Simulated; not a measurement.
# Bi: response to strain

Aim: deform Bi (equal xx and yy strain of -2 %) and compute stress, forces and field gradients with LAPW, PAW and all-electron datasets made for the crystal.

Computed with an electronic-structure code (DFT PBE, scalar-relativistic, unless a step's input says otherwise).

## (1) Starting point

The structure is trigonal, space group R-3m (No. 166). Conventional cell: a = 4.546 Å, b = 4.546 Å, c = 11.862 Å, α = 90.00°, β = 90.00°, γ = 120.00°. Bi (site symmetry 3m) has 6 Bi at 3.07 to 3.53 Å as nearest neighbours.

Coordinates:

```cif
data_structure
_symmetry_space_group_name_H-M 'R-3m:H'
_symmetry_Int_Tables_number 166
_cell_length_a 4.5460
_cell_length_b 4.5460
_cell_length_c 11.8620
_cell_angle_alpha 90.000
_cell_angle_beta 90.000
_cell_angle_gamma 120.000
_cell_volume 212.30
loop_
_atom_site_label
_atom_site_type_symbol
_atom_site_symmetry_multiplicity
_atom_site_Wyckoff_symbol
_atom_site_fract_x
_atom_site_fract_y
_atom_site_fract_z
_atom_site_occupancy
Bi1 Bi 6 c 0.00000 0.00000 0.23389 1
```

The file gives the conventional cell by its symmetry; the runs use the cell typed in the input.

Atoms are numbered in the order of the input: Bi1, Bi2.

## (2) After the deformation

Space group R-3m before, R-3m after.

## (3) LAPW, all electrons

Contents of input.yaml:

```yaml
crystal:
  lattice:
    - [2.2275396848, 1.2860706367, 3.954]
    - [-2.2275396848, 1.2860706367, 3.954]
    - [0.0, -2.5721412733, 3.954]
  atoms:
    - { symbol: Bi, position: [0.23389, 0.23389, 0.23389] }
    - { symbol: Bi, position: [0.76611, 0.76611, 0.76611] }
kpoints:
  mp_grid: { grid: [11, 11, 11] }
  band_path:
    path:
      - [0.0, 0.0, 0.0]
      - [0.5, 0.5, 0.5]
      - [0.7628047669, 0.2371952331, 0.5]
      - [0.5, -0.2371952331, 0.2371952331]
      - [0.5, 0.0, 0.0]
      - [0.0, 0.0, 0.0]
      - [0.3685976165, -0.3685976165, 0.0]
      - [0.6314023835, 0.0, 0.3685976165]
      - [0.5, 0.0, 0.5]
    npoints: 5
scf:
  occupations: { method: fermi_dirac, width: 0.03 }
hamiltonian:
  xc: pbe
  pseudopotentials: { kind: all_electron, lapw: { basis_error: 0.00025 } }
output:
  forces: true
  stress: true
  eigenvalues: true
```

Run with:

```sh
$ dft run input.yaml --threads 1 --pin off --max-ram 3072MiB --backend cpu --events-out ev --progress --plain --runs-dir out
```

Standard output (excerpt; [...] marks lines left out):

```text
LAPW: plane waves up to 8.190 Å⁻¹, error target 2.5e-4 eV per atom; small_component_spin mean_spin; Bi in spheres of 1.513 Å, 37 of its electrons in bands, Dirac shells []
[...]
Pseudopotentials: kind: all_electron
Pseudopotential: Bi, LAPW, valence charge 37, Koelling and Harmon's equation, gaussian nucleus
Functional definition: PBE
[...]
Crystal: 2 atoms, lattice volume = 67.964 Å³
Basis set: ecut = 255.56091001154869 eV, 635 PW (Γ), FFT grids on a1−a3, a2−a3, a3, exchange–correlation at level 2
Bands: 45, of which v1, the nominal top of the filled ones, is band 37 counted from 1 (36 counted from 0)
Symmetry: 12 space group operations
Space group: R-3m (ITA 166), of the structure as read, at distance tolerance 4.1e-5 Å
k-points: 146 of 1331
[...]
SCF iter   1: F=—  HF=-1171411.890583 eV  |F-HF|=—  |Δ(HF+E_count)|=         —  Δρ=9.32e-3  dr2=5.68e-2  ethr=7.66e-5  ⟨swp⟩=3.0  Hψ=41081  notcnv=0
[...]
the basis was enlarged: its passes take 416.8 KiB over the memory plan, 1 of 1 planned eigensolver slots
[...]
SCF iter  10: F=-1171411.890805 eV  HF=-1171411.890805 eV  |F-HF|=1.65e-8  |Δ(HF+E_count)|=   3.96e-9  Δρ=5.14e-6  dr2=4.23e-8  ethr=4.90e-10  ⟨swp⟩=2.9  Hψ=19321  notcnv=0
[...]
NSCF: frozen V_eff on 41 k-points
SCF converged after 10 iterations
Free energy (F): -1171411.890805 eV
[...]
E sigma→0 (E₀):  -1171411.890558 eV
Entropy (-TS):   -0.000495 eV (-0.247 meV/atom)
Fermi energy:    14.063922 eV
[...]
--- Forces (eV/Å), atoms counted from 1 ---
  atom   1  Bi     0.00000000     0.00000000     0.36953690
  atom   2  Bi    -0.00000000    -0.00000000    -0.36953690
[...]
--- Stress (GPa, compression-positive) ---
        4.436712      -0.000000      -0.000000
       -0.000000       4.436712      -0.000000
       -0.000000      -0.000000       3.635564
  P = ⅓ Tr σ = 4.1697 GPa (41.697 kbar)
--- Band table (eV; the first three rows and the last of 146) ---
[...]
```

It took 45 s on 1 thread of Intel Xeon 6975P-C (Granite Rapids), shared host; peak memory 0.82 GiB.

In short: pressure 4.17 GPa; no gap; largest force 0.370 eV/Å.

## (4) PAW on the default files

Contents of input.yaml:

```yaml
crystal:
  lattice:
    - [2.2275396848, 1.2860706367, 3.954]
    - [-2.2275396848, 1.2860706367, 3.954]
    - [0.0, -2.5721412733, 3.954]
  atoms:
    - { symbol: Bi, position: [0.23389, 0.23389, 0.23389] }
    - { symbol: Bi, position: [0.76611, 0.76611, 0.76611] }
kpoints:
  mp_grid: { grid: [11, 11, 11] }
scf:
  occupations: { method: fermi_dirac, width: 0.03 }
hamiltonian:
  xc: pbe
  pseudopotentials: { kind: paw }
output:
  forces: true
  stress: true
  eigenvalues: true
  efg: { contact_densities: true }
```

Run with:

```sh
$ dft run input.yaml --threads 1 --pin off --max-ram 3072MiB --backend cpu --events-out ev --progress --plain --runs-dir out
```

Standard output (excerpt; [...] marks lines left out):

```text
Bi: output.efg is read without spin–orbit coupling, which moves field gradients at and beside such atoms by some per cent and up to a factor of two; PAW files take it under magnetization.noncollinear and magnetization.spin_orbit
[...]
Pseudopotentials: kind: paw
Pseudopotential: Bi, paw, valence charge 15, recommended cutoff 420 eV (normal)
[... 1 set-up line as earlier in the session ...]
[...]
Crystal: 2 atoms, lattice volume = 67.964 Å³
Basis set: ecut = 420 eV, 1309 PW (Γ), exchange–correlation on 64×64×64 points (8 copies of the dense FFT grid, shifted against one another)
Bands: 19, of which v1, the nominal top of the filled ones, is band 15 counted from 1 (14 counted from 0)
[... 2 set-up lines as earlier in the session ...]
k-points: 146 of 1331
[...]
  atom   1  Bi     0.00000000     0.00000000     0.36824548
  atom   2  Bi    -0.00000000    -0.00000000    -0.36824548
[...]
--- Stress (GPa, compression-positive) ---
        4.417695       0.000000      -0.000000
        0.000000       4.417695      -0.000000
       -0.000000      -0.000000       3.617995
  P = ⅓ Tr σ = 4.1511 GPa (41.511 kbar)
--- PAW observables at the nuclei: V_zz in 10²¹ V/m², potentials from the cell's mean, atoms counted from 1 ---
  atom   1  Bi V_zz =    -2.230714   η = 0.0000   by run symmetry: allowed
            electrostatic potential = -17831.446391 V   contact ρ = 17906336.550508 e/Å³
  atom   2  Bi V_zz =    -2.230714   η = 0.0000   by run symmetry: allowed
            electrostatic potential = -17831.446391 V   contact ρ = 17906336.550508 e/Å³
--- Band table (eV; the first three rows and the last of 146) ---
  k-point 0: bands = ["-12.7513", "-12.7513", "-12.5811", "-12.5811", "-12.5653", "-12.3703", "-12.3590", "-12.3590", "-12.2221", "-12.2221", "-3.0748", "2.9552", "8.5688", "9.0663", "9.0663", "12.7958", "13.2858", "13.2858", "15.8773"]
[...]
```

It took 5.3 s on 1 thread of Intel Xeon 6975P-C (Granite Rapids), shared host; peak memory 0.52 GiB.

This run gives: pressure 4.15 GPa; no gap; largest force 0.368 eV/Å; Vzz Bi1 -2.23 (η = 0.00) (10²¹ V/m²).

## (5) Datasets made for this crystal

Edit input.yaml of step 4 so:

```diff
@@ -14,3 +14,3 @@
   xc: pbe
-  pseudopotentials: { kind: paw }
+  pseudopotentials: { kind: all_electron, datasets: crystal }
 output:
```

Run with:

```sh
$ dft run input.yaml --threads 1 --pin off --max-ram 3072MiB --backend cpu --events-out ev --progress --plain --runs-dir out
```

Standard output (excerpt; [...] marks lines left out):

```text
[...]
Bi: output.efg is read without spin–orbit coupling, which moves field gradients at and beside such atoms by some per cent and up to a factor of two; PAW files take it under magnetization.noncollinear and magnetization.spin_orbit
[...]
[... 1 set-up line as earlier in the session ...]
Pseudopotential: Bi, paw, valence charge 15, recommended cutoff 260 eV (normal), Koelling and Harmon's equation, gaussian nucleus
[... 1 set-up line as earlier in the session ...]
[...]
Crystal: 2 atoms, lattice volume = 67.964 Å³
Basis set: ecut = 260 eV, 641 PW (Γ), exchange–correlation on 50×50×50 points (8 copies of the dense FFT grid, shifted against one another)
Bands: 19, of which v1, the nominal top of the filled ones, is band 15 counted from 1 (14 counted from 0)
[... 2 set-up lines as earlier in the session ...]
k-points: 146 of 1331
[...]
  atom   1  Bi     0.00000000     0.00000000     0.36958292
  atom   2  Bi    -0.00000000    -0.00000000    -0.36958292
[...]
--- Stress (GPa, compression-positive) ---
        4.437141       0.000000      -0.000000
        0.000000       4.437141      -0.000000
       -0.000000      -0.000000       3.635939
  P = ⅓ Tr σ = 4.1701 GPa (41.701 kbar)
--- PAW observables at the nuclei: V_zz in 10²¹ V/m², potentials from the cell's mean, atoms counted from 1 ---
  atom   1  Bi V_zz =    -2.220923   η = 0.0000   by run symmetry: allowed
            electrostatic potential = -17831.365842 V   contact ρ = 17893838.990638 e/Å³
  atom   2  Bi V_zz =    -2.220923   η = 0.0000   by run symmetry: allowed
            electrostatic potential = -17831.365842 V   contact ρ = 17893838.990638 e/Å³
--- Band table (eV; the first three rows and the last of 146) ---
  k-point 0: bands = ["-8.9820", "-8.9820", "-8.8115", "-8.8115", "-8.7961", "-8.6013", "-8.5895", "-8.5895", "-8.4531", "-8.4531", "0.6969", "6.7265", "12.3401", "12.8379", "12.8379", "16.5676", "17.0572"]
[...]
```

It took 10 s on 1 thread of Intel Xeon 6975P-C (Granite Rapids), shared host; peak memory 0.61 GiB.

Read from it: pressure 4.17 GPa; no gap; largest force 0.370 eV/Å; Vzz Bi1 -2.22 (η = 0.00) (10²¹ V/m²).

## (6) Side by side

Stress (GPa, compression positive):

```tsv
method	xx	yy	zz	yz	xz	xy
LAPW	4.44	4.44	3.64	0.00	0.00	0.00
PAW	4.42	4.42	3.62	0.00	0.00	0.00
crystal datasets	4.44	4.44	3.64	0.00	0.00	0.00
```

Forces (eV/Å):

```tsv
atom	LAPW x	LAPW y	LAPW z	PAW x	PAW y	PAW z	crystal datasets x	crystal datasets y	crystal datasets z
Bi1	0.000	0.000	0.370	0.000	0.000	0.368	0.000	0.000	0.370
Bi2	0.000	0.000	-0.370	0.000	0.000	-0.368	0.000	0.000	-0.370
```

| method | pressure (GPa) | largest force (eV/Å) | Vzz Bi1 (10²¹ V/m²) | SCF cycles, all passes |
| --- | --- | --- | --- | --- |
| LAPW | 4.17 | 0.370 | – | 10 |
| PAW | 4.15 | 0.368 | -2.23 | 6 |
| crystal datasets | 4.17 | 0.370 | -2.22 | 9 |

## (7) What came out

```
                                 quantity                                           value
                                 pressure  LAPW 4.17, PAW 4.15, crystal datasets 4.17 GPa
largest shear or deviatoric stress (LAPW)                                        0.53 GPa
```

What this shows: The largest part of the stress beyond the pressure is 0.53 GPa in size, in the zz component; the atoms are carried along and not relaxed. No run of the undeformed cell stands beside it, so the pressure holds what the given cell had before the change. Crystal datasets: stress within 0.01 GPa of LAPW, forces within 1 meV/Å. Spin-orbit coupling is left out, though the cell holds Bi; in elements this heavy it can shift bands and gaps by tenths of an eV.
